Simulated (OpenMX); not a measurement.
# IrRu (P-6m2) in OpenMX: notebook

Runs on IrRu. Level: PBE. Tasks: single point.

All numbers are computed with OpenMX 3.8.5; they aren't measurements. Logs are shortened: lines on timing, memory, paths and dates and some standing lists are left out, and cuts for length are marked.

## Step 1: Starting point

Symmetry: P-6m2, No. 187, hexagonal system. The conventional cell has a = 2.761 Å, b = 2.761 Å, c = 4.388 Å, α = 90.00°, β = 90.00°, γ = 120.00°. Around Ir (site symmetry -6m2) lie 6 Ru at 2.71 Å and 6 Ir at 2.76 Å. Ru (site symmetry -6m2) has 6 Ir at 2.71 Å and 6 Ru at 2.76 Å as nearest neighbours.

The cell comes from a database or a generator and needn't be the stable form of this composition.

## Step 2: Single point, PBE

Input file IrRu.dat:

```
System.CurrrentDirectory             ./
System.Name                          IrRu
DATA.PATH                            ./DFT_DATA13
level.of.stdout                      1
level.of.fileout                     0
Species.Number                       2
<Definition.of.Atomic.Species
  Ir  Ir7.0-s3p2d2f1         Ir_PBE13
  Ru  Ru7.0-s3p2d2           Ru_PBE13
Definition.of.Atomic.Species>

Atoms.Number                         2
Atoms.SpeciesAndCoordinates.Unit     FRAC
<Atoms.SpeciesAndCoordinates
    1  Ir    0.0000000000    0.0000000000    0.5000000000   7.500  7.500
    2  Ru    0.6666666667    0.3333333333    0.0000000000   7.000  7.000
Atoms.SpeciesAndCoordinates>

Atoms.UnitVectors.Unit               Ang
<Atoms.UnitVectors
     2.7607692893    0.0000000000    0.0000000000
    -1.3803846447    2.3908963385    0.0000000000
     0.0000000000    0.0000000000    4.3876870437
Atoms.UnitVectors>

scf.XcType                           GGA-PBE
scf.SpinPolarization                 off
scf.ElectronicTemperature            580.226
scf.energycutoff                     400.0
scf.maxIter                          100
scf.EigenvalueSolver                 band
scf.Kgrid                            9 9 5
scf.Mixing.Type                      rmm-diisk
scf.Init.Mixing.Weight               0.05
scf.Min.Mixing.Weight                0.001
scf.Max.Mixing.Weight                0.3
scf.Mixing.History                   25
scf.Mixing.StartPulay                8
scf.criterion                        1.0e-8
scf.stress.tensor                    on
MD.Type                              nomd
```

Potentials or basis: OpenMX 2013 PBE set, Ir7.0-s3p2d2f1, Ru7.0-s3p2d2, grid cutoff 400 Ry.

Run with:

```sh
$ openmx IrRu.dat -nt 1 > IrRu.std
```

IrRu.out:

```text
Required cutoff energy (Ryd) for 3D-grids = 400.0000
      Used cutoff energy (Ryd) for 3D-grids = 379.0501, 379.0501, 418.6184
  Num. of grids of a-, b-, and c-axes = 28, 28, 54

  Num.Grid1.    28
  Num.Grid2.    28
  Num.Grid3.    54

  Cell_Volume =    195.444301771390 (Bohr^3)
  GridVol     =      0.004616503727 (Bohr^3)
  Cell vectors (bohr) of the grid cell (gtv)
    gtv_a =  0.186324909802,  0.000000000000,  0.000000000000
    gtv_b = -0.093162454904,  0.161362105245,  0.000000000000
    gtv_c =  0.000000000000,  0.000000000000,  0.153546782152
    |gtv_a| =  0.186324909802
    |gtv_b| =  0.186324909803
    |gtv_c| =  0.153546782152

***********************************************************

***********************************************************
                  SCF history at MD= 1
***********************************************************

   SCF=   1  NormRD=  1.000000000000  Uele= -27.780376561575
   SCF=   2  NormRD=  1.490946474997  Uele= -27.840226099331
   SCF=   3  NormRD=  1.396176832751  Uele= -27.858901101298
   SCF=   4  NormRD=  0.817379777465  Uele= -28.012073980023
   SCF=   5  NormRD=  0.572461466107  Uele= -28.198640204354
   SCF=   6  NormRD=  0.326656341928  Uele= -28.396063681619
   SCF=   7  NormRD=  0.199356704559  Uele= -28.497084168356
   SCF=   8  NormRD=  0.141089613935  Uele= -28.549191468790
   SCF=   9  NormRD=  0.355931249768  Uele= -28.604189089010
   SCF=  10  NormRD=  0.018346729844  Uele= -28.610571803862
   SCF=  11  NormRD=  0.001050541177  Uele= -28.611742847587
   SCF=  12  NormRD=  0.000442148114  Uele= -28.611725170066
   SCF=  13  NormRD=  0.000273836018  Uele= -28.611680611819
   SCF=  14  NormRD=  0.000008239949  Uele= -28.611679717713
   SCF=  15  NormRD=  0.000002585869  Uele= -28.611680297245
   SCF=  16  NormRD=  0.000001238960  Uele= -28.611680589773
   SCF=  17  NormRD=  0.000000345671  Uele= -28.611680634577
   SCF=  18  NormRD=  0.000000035603  Uele= -28.611680647424
   SCF=  19  NormRD=  0.000000013597  Uele= -28.611680649346

***********************************************************
        Total energy (Hartree) at MD = 1
***********************************************************

  Uele.        -28.611680649346

  Ukin.         58.987608977419
  UH0.       -2898.372047075629
  UH1.           0.017019351939
  Una.         -48.480899940964
  Unl.         -14.351203002055
  Uxc0.        -13.051071196421
  Uxc1.        -13.051071196421
  Ucore.      2777.074438060986
  Uhub.          0.000000000000
  Ucs.           0.000000000000
  Uzs.           0.000000000000
  Uzo.           0.000000000000
  Uef.           0.000000000000
  UvdW           0.000000000000
  Utot.       -151.227226021146

  Note:
[... 19 lines left out ...]
  (see also PRB 72, 045121(2005) for the energy contributions)

  Chemical potential (Hartree)      -0.202140534571

***********************************************************
           Eigenvalues (Hartree) of SCF KS-eq.
***********************************************************

   Chemical Potential (Hatree) =  -0.20214053457063
   Number of States            =  28.99999999999992
   Eigenvalues
              Up-spin           Down-spin

   kloop=0
   k1=  -0.44444 k2=  -0.44445 k3=  -0.40000

    1   -2.03950016809102  -2.03950016809102
    2   -2.02918989806494  -2.02918989806494
    3   -2.02724474549302  -2.02724474549302
    4   -1.79326669725838  -1.79326669725838
    5   -1.78591705372452  -1.78591705372452
    6   -1.77886177663468  -1.77886177663468
[... 14 lines left out ...]
   21    0.31154870193643   0.31154870193643
   22    0.39904811273047   0.39904811273047
   [... 23 higher levels ...]

   kloop=1
   k1=  -0.44444 k2=  -0.44445 k3=  -0.20000

    1   -2.03950899823932  -2.03950899823932
    2   -2.02909317705095  -2.02909317705095
    3   -2.02713730585670  -2.02713730585670
    4   -1.79359891744027  -1.79359891744027
    5   -1.78610851195327  -1.78610851195327
    6   -1.77872969176921  -1.77872969176921
[... 14 lines left out ...]
   21    0.23665633828111   0.23665633828111
   22    0.38195286749672   0.38195286749672
   [... 23 higher levels ...]

   [... 200 further k-points ...]

   kloop=202
   k1=   0.00000 k2=  -0.00000 k3=   0.00000

    1   -2.03237552301173  -2.03237552301173
    2   -2.02122236596413  -2.02122236596413
    3   -2.02117274098922  -2.02117274098922
    4   -1.78827339855881  -1.78827339855881
    5   -1.77170252790217  -1.77170252790217
    6   -1.77162066211254  -1.77162066211254
[... 14 lines left out ...]
   21    0.57019328940060   0.57019328940060
   22    0.66707763837823   0.66707763837823
   [... 23 higher levels ...]

***********************************************************
                   Mulliken populations
***********************************************************

  Total spin moment (muB)   0.000000000

                    Up spin      Down spin     Sum           Diff
      1   Ir      7.590820139  7.590820139  15.181640278   0.000000000
      2   Ru      6.909179861  6.909179861  13.818359722   0.000000000

 Sum of MulP: up   =    14.50000 down          =    14.50000
              total=    29.00000 ideal(neutral)=    29.00000

  Decomposed Mulliken populations

    1   Ir          Up spin      Down spin     Sum           Diff
            multiple
  s           0    0.323189566  0.323189566   0.646379132   0.000000000
   sum over m      0.323189566  0.323189566   0.646379132   0.000000000
  s           1    0.001566528  0.001566528   0.003133056   0.000000000
   sum over m      0.001566528  0.001566528   0.003133056   0.000000000
  s           2    0.001468311  0.001468311   0.002936622   0.000000000
   sum over m      0.001468311  0.001468311   0.002936622   0.000000000
   sum over m+mul  0.326224405  0.326224405   0.652448810   0.000000000
  px          0    0.994743796  0.994743796   1.989487593   0.000000000
  py          0    0.994734513  0.994734513   1.989469027   0.000000000
  pz          0    0.996102890  0.996102890   1.992205780   0.000000000
   sum over m      2.985581200  2.985581200   5.971162400   0.000000000
  px          1    0.145428318  0.145428318   0.290856635   0.000000000
  py          1    0.145387845  0.145387845   0.290775691   0.000000000
  pz          1    0.163899727  0.163899727   0.327799453   0.000000000
   sum over m      0.454715890  0.454715890   0.909431779   0.000000000
   sum over m+mul  3.440297090  3.440297090   6.880594179   0.000000000
  d3z^2-r^2   0    0.714676067  0.714676067   1.429352134   0.000000000
  dx^2-y^2    0    0.734436069  0.734436069   1.468872137   0.000000000
  dxy         0    0.735219358  0.735219358   1.470438716   0.000000000
  dxz         0    0.737408521  0.737408521   1.474817042   0.000000000
  dyz         0    0.737392091  0.737392091   1.474784181   0.000000000
   sum over m      3.659132105  3.659132105   7.318264211   0.000000000
  d3z^2-r^2   1    0.006449401  0.006449401   0.012898803   0.000000000
  dx^2-y^2    1    0.008836429  0.008836429   0.017672857   0.000000000
  dxy         1    0.008876145  0.008876145   0.017752290   0.000000000
  dxz         1    0.008059914  0.008059914   0.016119827   0.000000000
  dyz         1    0.008026232  0.008026232   0.016052464   0.000000000
   sum over m      0.040248120  0.040248120   0.080496241   0.000000000
   sum over m+mul  3.699380226  3.699380226   7.398760451   0.000000000
  f5z^2-3r^2  0    0.022935837  0.022935837   0.045871674   0.000000000
  f5xz^2-xr^2 0    0.013518115  0.013518115   0.027036231   0.000000000
  f5yz^2-yr^2 0    0.013526473  0.013526473   0.027052946   0.000000000
  fzx^2-zy^2  0    0.018556149  0.018556149   0.037112299   0.000000000
  fxyz        0    0.018575084  0.018575084   0.037150169   0.000000000
  fx^3-3*xy^2 0    0.013950409  0.013950409   0.027900819   0.000000000
  f3yx^2-y^3  0    0.023856350  0.023856350   0.047712700   0.000000000
   sum over m      0.124918419  0.124918419   0.249836838   0.000000000
   sum over m+mul  0.124918419  0.124918419   0.249836838   0.000000000

    2   Ru          Up spin      Down spin     Sum           Diff
            multiple
  s           0    0.248541720  0.248541720   0.497083441   0.000000000
   sum over m      0.248541720  0.248541720   0.497083441   0.000000000
  s           1   -0.000389459 -0.000389459  -0.000778919   0.000000000
   sum over m     -0.000389459 -0.000389459  -0.000778919   0.000000000
  s           2    0.001736703  0.001736703   0.003473405   0.000000000
   sum over m      0.001736703  0.001736703   0.003473405   0.000000000
   sum over m+mul  0.249888964  0.249888964   0.499777928   0.000000000
  px          0    0.995716895  0.995716895   1.991433791   0.000000000
  py          0    0.995713959  0.995713959   1.991427919   0.000000000
  pz          0    0.993599374  0.993599374   1.987198748   0.000000000
   sum over m      2.985030229  2.985030229   5.970060458   0.000000000
  px          1    0.098455693  0.098455693   0.196911386   0.000000000
  py          1    0.098557889  0.098557889   0.197115777   0.000000000
  pz          1    0.100806178  0.100806178   0.201612356   0.000000000
   sum over m      0.297819760  0.297819760   0.595639519   0.000000000
   sum over m+mul  3.282849988  3.282849988   6.565699977   0.000000000
  d3z^2-r^2   0    0.681412963  0.681412963   1.362825927   0.000000000
  dx^2-y^2    0    0.691267219  0.691267219   1.382534439   0.000000000
  dxy         0    0.692220119  0.692220119   1.384440239   0.000000000
  dxz         0    0.672199447  0.672199447   1.344398893   0.000000000
  dyz         0    0.672040730  0.672040730   1.344081460   0.000000000
   sum over m      3.409140479  3.409140479   6.818280958   0.000000000
  d3z^2-r^2   1   -0.006512819 -0.006512819  -0.013025637   0.000000000
  dx^2-y^2    1   -0.011292536 -0.011292536  -0.022585071   0.000000000
  dxy         1   -0.011175024 -0.011175024  -0.022350048   0.000000000
  dxz         1   -0.001847619 -0.001847619  -0.003695238   0.000000000
  dyz         1   -0.001871573 -0.001871573  -0.003743146   0.000000000
   sum over m     -0.032699570 -0.032699570  -0.065399141   0.000000000
   sum over m+mul  3.376440909  3.376440909   6.752881817   0.000000000

***********************************************************
       xyz-coordinates (Ang) and forces (Hartree/Bohr)
***********************************************************

<coordinates.forces
  2
    1    Ir     0.00000   0.00000   2.19384   0.000021924412  0.000378687312  0.000000022893
    2    Ru     1.38038   0.79697   0.00000  -0.000022098759 -0.000378583524 -0.000000022311
coordinates.forces>

***********************************************************
       Fractional coordinates of the final structure
***********************************************************

     1     Ir     0.00000000000000   0.00000000000000   0.50000000000000
     2     Ru     0.66666666670000   0.33333333330000   0.00000000000000
```

It took 5.1 min on 1 thread of Intel Xeon 6975P-C (Granite Rapids), shared host; peak memory 0.82 GiB.

Results:

```yaml
Free_energy: -4115.1257 eV
Pressure: -2.8 GPa
Largest_force: 0.020 eV/Å
Band_gap_on_the_k_mesh: none (metal or under the smearing width)
Mulliken_charges: Ir -0.18; Ru +0.18 e
```

Forces in eV/Å, atoms in the order of the input:
```
Ir   0.001  0.019  0.000
Ru  -0.001 -0.019  0.000
```

Levels at points of the mesh, in eV from the Fermi level:
| k point | band 11 | band 12 | band 13 | band 14 | band 15 | band 16 | band 17 | band 18 |
| --- | --- | --- | --- | --- | --- | --- | --- | --- |
| (0.00, 0.00, 0.00) | -2.94 | -2.20 | -2.18 | -1.95 | -1.95 | 0.20 | 0.58 | 0.58 |

Caveat: Mulliken charges move with the basis; the basis of atomic orbitals isn't converged, which shifts pressures, moduli and gaps. Spin-orbit coupling is left out, which matters for the levels of Ir.

## Step 3: Single point, PBE

This run uses another cell than the first one, of 15.04 Å³/atom, 1.038 times its volume.

IrRu.dat, as its differences from that of step 2:

```diff
@@ -20,5 +20,5 @@
 <Atoms.UnitVectors
-     2.7607692893    0.0000000000    0.0000000000
-    -1.3803846447    2.3908963385    0.0000000000
-     0.0000000000    0.0000000000    4.3876870437
+     2.7957194463    0.0000000000    0.0000000000
+    -1.3978597231    2.4211640623    0.0000000000
+     0.0000000000    0.0000000000    4.4432332828
 Atoms.UnitVectors>
```

Potentials or basis: OpenMX 2013 PBE set, Ir7.0-s3p2d2f1, Ru7.0-s3p2d2, grid cutoff 400 Ry.

Run with:

```sh
$ openmx IrRu.dat -nt 1 > IrRu.std
```

Wall time 5.2 min (1 thread of Intel Xeon 6975P-C (Granite Rapids), shared host); peak memory 0.86 GiB.

Results (log left out):

```
Free energy            : -4115.0701 eV
Pressure               : -13.9 GPa
Largest force          : 0.018 eV/Å
Band gap on the k mesh : none (metal or under the smearing width)
Mulliken charges       : Ir -0.19; Ru +0.19 e
```

Forces in eV/Å, atoms in the order of the input:
```
Ir   0.001  0.018  0.000
Ru  -0.001 -0.018  0.000
```

Levels at points of the mesh, in eV from the Fermi level:
| k point | band 12 | band 13 | band 14 | band 15 | band 16 | band 17 |
| --- | --- | --- | --- | --- | --- | --- |
| (0.00, 0.00, 0.00) | -2.07 | -2.05 | -1.84 | -1.84 | 0.26 | 0.54 |

Caveat: Mulliken charges move with the basis; the basis of atomic orbitals isn't converged, which shifts pressures, moduli and gaps. Spin-orbit coupling is left out, which matters for the levels of Ir.
